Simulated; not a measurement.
The input (input.yaml):

```yaml
accuracy: low
crystal:
  lattice:
    - [0.0, 7.467514, 5.237983]
    - [5.340238, 0.0, 5.237983]
    - [5.340238, 7.467514, 0.0]
  atoms:
    - { symbol: W, position: [0.0, 0.5, 0.0] }
    - { symbol: W, position: [0.25, 0.75, 0.25] }
    - { symbol: W, position: [0.25, 0.25, 0.25] }
    - { symbol: W, position: [0.0, 0.0, 0.0] }
    - { symbol: O, position: [0.1988362, 0.5173072, 0.2651916] }
    - { symbol: O, position: [0.268665, 0.5151916, 0.7673072] }
    - { symbol: O, position: [0.3011638, 0.9826928, 0.2348083] }
    - { symbol: O, position: [0.231335, 0.9848083, 0.7326928] }
    - { symbol: O, position: [0.0173072, 0.1988362, 0.518665] }
    - { symbol: O, position: [0.5151916, 0.768665, 0.4488362] }
    - { symbol: O, position: [0.4826928, 0.3011638, 0.981335] }
    - { symbol: O, position: [0.9848083, 0.731335, 0.0511638] }
    - { symbol: O, position: [0.6649897, 0.4067292, 0.5850103] }
    - { symbol: O, position: [0.0932708, 0.3350103, 0.1567292] }
    - { symbol: O, position: [0.4067291, 0.1649897, 0.3432709] }
    - { symbol: O, position: [0.8350103, 0.0932709, 0.9149897] }
    - { symbol: W, position: [0.5, 0.0, 0.5] }
    - { symbol: W, position: [0.75, 0.25, 0.75] }
    - { symbol: W, position: [0.75, 0.75, 0.75] }
    - { symbol: W, position: [0.5, 0.5, 0.5] }
    - { symbol: O, position: [0.6988362, 0.0173072, 0.7651916] }
    - { symbol: O, position: [0.768665, 0.0151917, 0.2673072] }
    - { symbol: O, position: [0.8011638, 0.4826928, 0.7348084] }
    - { symbol: O, position: [0.731335, 0.4848084, 0.2326928] }
    - { symbol: O, position: [0.5173072, 0.6988362, 0.018665] }
    - { symbol: O, position: [0.0151916, 0.268665, 0.9488362] }
    - { symbol: O, position: [0.9826928, 0.8011638, 0.481335] }
    - { symbol: O, position: [0.4848083, 0.231335, 0.5511638] }
    - { symbol: O, position: [0.1649897, 0.9067292, 0.0850103] }
    - { symbol: O, position: [0.5932708, 0.8350103, 0.6567291] }
    - { symbol: O, position: [0.9067292, 0.6649897, 0.8432709] }
    - { symbol: O, position: [0.3350103, 0.5932709, 0.4149897] }
    - { symbol: Na, position: [0.9075073, 0.4827052, 0.4710758] }
total_charge: 1
basis:
  ecutwfc: 420.0
kpoints:
  mp_grid: { grid: [1, 1, 1] }
hamiltonian:
  xc: pbe
  pseudopotentials: { kind: paw, paw: { folder: soft_1 } }
scf:
  occupations: { method: fermi_dirac, width: 0.02 }
  lower_state_search: "off"
relax:
  f_tol: 0.08
  max_steps: 25
  adjacent_minimum: "off"
```

Run as:

```bash
$ dft run input.yaml --threads 2 --pin off --max-ram 5120MiB --backend cpu --events-out ev --progress --plain --runs-dir out
```

Hardware: 2 threads of Intel(R) Xeon(R) Platinum 8488C (Sapphire Rapids), on a shared host.

Task: Roughly how long does this run take, and how much memory?

Result: 43 s, with a peak of 0.64 GiB, for 22 ionic steps.
